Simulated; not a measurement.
# O on a Si(100) slab cut from the P6_3/mmc phase: a line through an energy map, part 2 of 4

Aim: follow the energy of O on a Si(100) slab cut from the P6_3/mmc phase (8 atoms of substrate and one adsorbate in a 1 × 1 cell) along one coordinate, position of O9 along the second surface vector, from above Si7, with the other held at position of O9 along the first surface vector, from above Si7 = 0.500.

DFT PBE+D3(BJ), scalar-relativistic, plane waves, PAW.

### 4 Grid point (3/6, 1/6) of the map's two axes

Input file input.yaml:

```yaml
crystal:
  lattice:
    - [3.8155170162, 0.0, 0.0]
    - [0.0, 6.3129357571, 0.0]
    - [0.0, 0.0, 21.2318711493]
  atoms:
    - { symbol: Si, position: [0.0, 0.9369021391, 0.188396019] }
    - { symbol: Si, position: [0.0, 0.5630978609, 0.188396019] }
    - { symbol: Si, position: [0.5, 0.4369021391, 0.240272977] }
    - { symbol: Si, position: [0.5, 0.0630978609, 0.240272977] }
    - { symbol: Si, position: [0.5, 0.9332664458, 0.3446595289] }
    - { symbol: Si, position: [0.5, 0.5667335542, 0.3446595289] }
    - { symbol: Si, position: [0.0, 0.4266292824, 0.3877129383] }
    - { symbol: Si, position: [0.0, 0.0733707176, 0.3877129383] }
    - { symbol: O, position: [0.5, 0.593295949, 0.5290099526], spin: 2.0 }
basis:
  ecutwfc: 420
kpoints:
  mp_grid: { grid: [7, 4, 1] }
hamiltonian:
  xc: pbe
  pseudopotentials: { kind: paw, paw: { folder: soft_1 } }
  dispersion: d3bj
scf:
  occupations: { method: gaussian, width: 0.05 }
output:
  forces: true
  eigenvalues: true
  populations: true
magnetization:
  spin_polarized: true
efield:
  axis: 3
  dipole_correction: true
  ramp_width: 0.04
```

Launch:

```
dft run input.yaml --threads 1 --pin off --max-ram 3072MiB --backend cpu --events-out ev --progress --plain --runs-dir out
```

Output:

```text
[... 67 lines left out ...]
SCF 1 converged in 36 iterations: F = -5646.846309 eV  dr2 = 7.81e-9
SCF converged after 36 iterations
Magnetization: 1.5966 μB (19.7983 up, 18.2017 down)
Absolute magnetization: 2.0085 μB (∫|ρ↑−ρ↓|, with the PAW one-centre terms)
Spin contamination: 0.2106 ħ² per cell (⟨S²⟩ above its minimum at these occupations)
Per-site moments (μB) at R_I (Å): [(0.0019228425004151307, 0.9662894392582477), (-0.03382434149628355, 0.9662894392582477), (-0.0052547902064053395, 0.9662894392582477), (-0.00248222090993904, 0.9662894392582477), (-0.0010396304477042393, 0.9458234923736633), (-0.0056441828664831025, 0.9458234923736633), (-0.004391946239396592, 0.9199156829064458), (-0.00676547033518861, 0.9199156829064458), (1.7564528758734463, 1.529400405582426)]
Free energy (F): -5646.846309 eV
Harris-Foulkes:  -5646.846309 eV  (|F-HF|=1.69e-8)
Internal energy: -5646.841631 eV  (E = F + TS)
E sigma→0 (E₀):  -5646.843970 eV
Entropy (-TS):   -0.004678 eV (-0.520 meV/atom)
Fermi energy:    -1.910492 eV
Dipole field:    D = -0.105444 V/Å  (p = -0.298013 e·Å, saw-weighted, corrected)
Work function:   Φ+ = 6.9378 eV   Φ− = 4.6990 eV
Levels:          The Fermi level and band energies are counted from a zero that moves with the ramp; work functions are not
--- Per-component energies (eV) ---
  E_band       = -267.871090
  E_kinetic    = 477.729579
  E_local      = -7785.256795  (includes V_loc(G=0)·N_el)
  E_nonlocal   = 236.563164
  E_hartree    = 3660.567277
  E_xc         = -515.370997
  E_vxc        = -462.235019  (∫ρ·V_xc dr)
  E_paw        = -4252.830426  (= ΣΔE_a)
  E_vpaw       = -53.223660  (= ΣTr[D̂ρ^β])
  E_aug_tail   = 0.001017  (compensation charges beyond the density's cutoff)
  E_efield     = 0.015712  (sawtooth field / dipole correction)
  E_vefield    = -2.584196  (∫n·V_field dr)
  E_ewald      = 2533.887486
  E_disp       = -2.147648  (pairwise vdW)
  E_smearing   = -0.004678  (= −TS)
  E_closure    = -0.000000  (closes the sum)
  Σ components = -5646.846309   (vs F -5646.846309, Δ=0.00e0)
--- Forces (eV/Å), atoms counted from 1 ---
  atom   1  Si     0.00000000    -0.77437533     0.61824510
  atom   2  Si     0.00000000     0.76975345     0.58800090
  atom   3  Si     0.00000000    -0.00592906    -0.58400666
  atom   4  Si     0.00000000     0.01207048    -0.63491655
  atom   5  Si     0.00000000     0.02367331     0.08909623
  atom   6  Si     0.00000000    -0.00336580     0.09186933
  atom   7  Si     0.00000000     0.13132412     0.19851862
  atom   8  Si     0.00000000    -0.08184048     0.01434890
  atom   9  O      0.00000000    -0.07131380    -0.38116480
  max |Σ_I F_I| component: 8.92e-6 eV/Å
--- Band table (eV; the first three rows and the last of 24) ---
  k-point 0 ↑: bands = ["-19.6093", "-13.5715", "-12.2575", "-11.2026", "-9.8076", "-9.1608", "-8.7461", "-6.1753", "-5.7020", "-5.4568", "-4.8344", "-4.5669", "-4.3545", "-3.6870", "-3.5869", "-3.0387", "-2.9418", "-2.7595", "-2.0201", "-1.7252", "-1.5407", "-0.6525", "-0.1923", "0.3371", "1.1671", "1.1743", "1.2177", "1.3648", "1.5409"]
  k-point 1 ↑: bands = ["-19.6093", "-13.3692", "-12.0639", "-11.8708", "-10.6006", "-8.3411", "-7.8354", "-6.3659", "-5.6082", "-5.4569", "-4.8326", "-4.4026", "-4.0336", "-3.9200", "-3.5873", "-3.4281", "-3.2975", "-2.8930", "-2.3653", "-1.9987", "-1.4647", "-0.4951", "-0.2587", "-0.1253", "0.4865", "1.0476", "1.2928", "1.6676", "2.0850"]
  k-point 2 ↑: bands = ["-19.6092", "-12.8184", "-12.7314", "-11.5413", "-11.4325", "-7.4801", "-7.3548", "-5.9448", "-5.9220", "-5.4688", "-4.8316", "-4.2595", "-4.2074", "-3.9764", "-3.8897", "-3.6703", "-2.9975", "-2.9610", "-2.9489", "-2.7758", "-1.1169", "-0.7181", "0.0065", "0.1490", "0.3326", "0.6257", "1.2516", "1.3717", "2.5668"]
  k-point 11 ↓: bands = ["-16.5141", "-11.4021", "-11.3596", "-10.5961", "-10.2191", "-8.9347", "-8.9300", "-8.2044", "-8.2019", "-4.9453", "-4.8458", "-4.3676", "-4.3459", "-4.0563", "-3.9743", "-2.8003", "-2.4351", "-2.4092", "-2.0746", "-1.7055", "-1.3761", "-1.3710", "-0.1551", "-0.0256", "0.4602", "0.5473", "1.4268", "1.5054", "2.8169"]
--- Löwdin populations: 9 sites ---
  site symbol       q [e]    m [muB]
     0     Si      3.9763     0.0128
     1     Si      3.9809    -0.1081
     2     Si      3.9295    -0.0071
     3     Si      3.9270    -0.0075
     4     Si      3.9160    -0.0021
     5     Si      3.9098    -0.0108
     6     Si      3.8504    -0.0335
     7     Si      3.9016    -0.0266
     8      O      6.1767     1.7851
  spilling = 0.011368 (of n_electrons = 38.000000)
```

It took 50 s on 1 thread of Intel Xeon 6975P-C (Granite Rapids), shared host; peak memory 0.76 GiB.

From the log: work function 6.94 eV (top face), 4.70 eV (bottom face); dipole along +c -0.298 e·Å per cell.

### 5 The run at (3/6, 2/6) of the map's two axes

input.yaml: that of step 4 with these lines changed.

```diff
@@ -14,3 +14,3 @@
     - { symbol: Si, position: [0.0, 0.0733707176, 0.3877129383] }
-    - { symbol: O, position: [0.5, 0.593295949, 0.5290099526], spin: 2.0 }
+    - { symbol: O, position: [0.5, 0.7599626157, 0.5290099526], spin: 2.0 }
 basis:
```

Launch:

```
dft run input.yaml --threads 1 --pin off --max-ram 3072MiB --backend cpu --events-out ev --progress --plain --runs-dir out
```

Output:

```text
[... 60 lines left out ...]
SCF 1 converged in 29 iterations: F = -5646.803659 eV  dr2 = 3.87e-8
this state was not tested for a lower state beside it, because the mixer in use, unlike msr1, does not test its closes by its own steps (another_mixer; see scf.mixing.algorithm and scf.lower_state_search)
SCF converged after 29 iterations
Magnetization: 1.6798 μB (19.8399 up, 18.1601 down)
Absolute magnetization: 1.9533 μB (∫|ρ↑−ρ↓|, with the PAW one-centre terms)
Spin contamination: 0.1579 ħ² per cell (⟨S²⟩ above its minimum at these occupations)
Per-site moments (μB) at R_I (Å): [(-0.013391596706560443, 0.9662894392582477), (-0.010171261109686728, 0.9662894392582477), (-0.0025067801561823692, 0.9662894392582477), (-0.0027599573005407546, 0.9662894392582477), (-0.002696367776679359, 0.9458234923736633), (-0.0022970645123205056, 0.9458234923736633), (-0.001532736523756914, 0.9199156829064458), (-0.001849803458250315, 0.9199156829064458), (1.781159727947434, 1.5739007691825)]
Free energy (F): -5646.803659 eV
Harris-Foulkes:  -5646.803659 eV  (|F-HF|=1.12e-8)
Internal energy: -5646.798073 eV  (E = F + TS)
E sigma→0 (E₀):  -5646.800866 eV
Entropy (-TS):   -0.005586 eV (-0.621 meV/atom)
Fermi energy:    -1.896748 eV
Dipole field:    D = -0.102805 V/Å  (p = -0.290553 e·Å, saw-weighted, corrected)
Work function:   Φ+ = 6.8893 eV   Φ− = 4.7065 eV
Levels:          The Fermi level and band energies are counted from a zero that moves with the ramp; work functions are not
--- Per-component energies (eV) ---
  E_band       = -267.405494
  E_kinetic    = 477.737861
  E_local      = -7780.671161  (includes V_loc(G=0)·N_el)
  E_nonlocal   = 236.623492
  E_hartree    = 3658.451651
  E_xc         = -515.351152
  E_vxc        = -462.202861  (∫ρ·V_xc dr)
  E_paw        = -4252.877848  (= ΣΔE_a)
  E_vpaw       = -53.280352  (= ΣTr[D̂ρ^β])
  E_aug_tail   = 0.001017  (compensation charges beyond the density's cutoff)
  E_efield     = 0.014935  (sawtooth field / dipole correction)
  E_vefield    = -2.520275  (∫n·V_field dr)
  E_ewald      = 2531.419835
  E_disp       = -2.146703  (pairwise vdW)
  E_smearing   = -0.005586  (= −TS)
  E_closure    = -0.000000  (closes the sum)
  Σ components = -5646.803659   (vs F -5646.803659, Δ=0.00e0)
--- Forces (eV/Å), atoms counted from 1 ---
  atom   1  Si     0.00000000    -0.80581318     0.60944952
  atom   2  Si     0.00000000     0.80650687     0.61230416
  atom   3  Si     0.00000000    -0.00694795    -0.61802414
  atom   4  Si     0.00000000     0.00653095    -0.61482456
  atom   5  Si     0.00000000    -0.00247975     0.11142848
  atom   6  Si     0.00000000     0.00207910     0.11049455
  atom   7  Si     0.00000000     0.07814122     0.03916712
  atom   8  Si     0.00000000    -0.08398902     0.04956381
  atom   9  O      0.00000000     0.00597304    -0.29967229
  max |Σ_I F_I| component: 1.13e-4 eV/Å
--- Band table (eV; the first three rows and the last of 24) ---
  k-point 0 ↑: bands = ["-19.6700", "-13.5510", "-12.2380", "-11.1842", "-9.7897", "-9.1435", "-8.7240", "-6.1484", "-5.7064", "-5.4563", "-4.9845", "-4.5494", "-4.3379", "-3.6815", "-3.5682", "-3.0044", "-2.9232", "-2.7568", "-2.0021", "-1.7421", "-1.5428", "-0.6346", "-0.1769", "0.3209", "1.1804", "1.1961", "1.2314", "1.4039", "1.5609"]
  k-point 1 ↑: bands = ["-19.6700", "-13.3488", "-12.0447", "-11.8509", "-10.5819", "-8.3259", "-7.8131", "-6.3522", "-5.5874", "-5.4723", "-4.9838", "-4.3842", "-4.0151", "-3.8916", "-3.5704", "-3.4096", "-3.2784", "-2.8977", "-2.3471", "-2.0064", "-1.4688", "-0.4758", "-0.2561", "-0.1046", "0.4934", "1.0686", "1.3059", "1.6798", "2.1136"]
  k-point 2 ↑: bands = ["-19.6700", "-12.8005", "-12.7089", "-11.5241", "-11.4112", "-7.4669", "-7.3370", "-5.9213", "-5.9032", "-5.4959", "-4.9833", "-4.2184", "-4.1942", "-3.9592", "-3.8687", "-3.6183", "-2.9799", "-2.9794", "-2.9299", "-2.8001", "-1.1153", "-0.7212", "0.0295", "0.1593", "0.3466", "0.6505", "1.2686", "1.3930", "2.5775"]
  k-point 11 ↓: bands = ["-16.5282", "-11.3746", "-11.3356", "-10.5710", "-10.1920", "-8.9097", "-8.9048", "-8.1813", "-8.1762", "-4.9233", "-4.8191", "-4.3421", "-4.3235", "-4.0298", "-3.9509", "-2.7463", "-2.4259", "-2.3990", "-1.9921", "-1.7388", "-1.4290", "-1.3790", "-0.1390", "0.0082", "0.5001", "0.5717", "1.4707", "1.4910", "2.8317"]
--- Löwdin populations: 9 sites ---
  site symbol       q [e]    m [muB]
     0     Si      3.9788    -0.0405
     1     Si      3.9784    -0.0295
     2     Si      3.9281    -0.0048
     3     Si      3.9284    -0.0048
     4     Si      3.9101    -0.0050
     5     Si      3.9107    -0.0043
     6     Si      3.8843    -0.0150
     7     Si      3.8811    -0.0172
     8      O      6.1696     1.8054
  spilling = 0.011330 (of n_electrons = 38.000000)
```

Wall time 37 s (1 thread of Intel Xeon 6975P-C (Granite Rapids), shared host); peak memory 0.74 GiB.

From the log: work function 6.89 eV (top face), 4.71 eV (bottom face); dipole along +c -0.291 e·Å per cell.

(Part 2 of 4 ends here.)
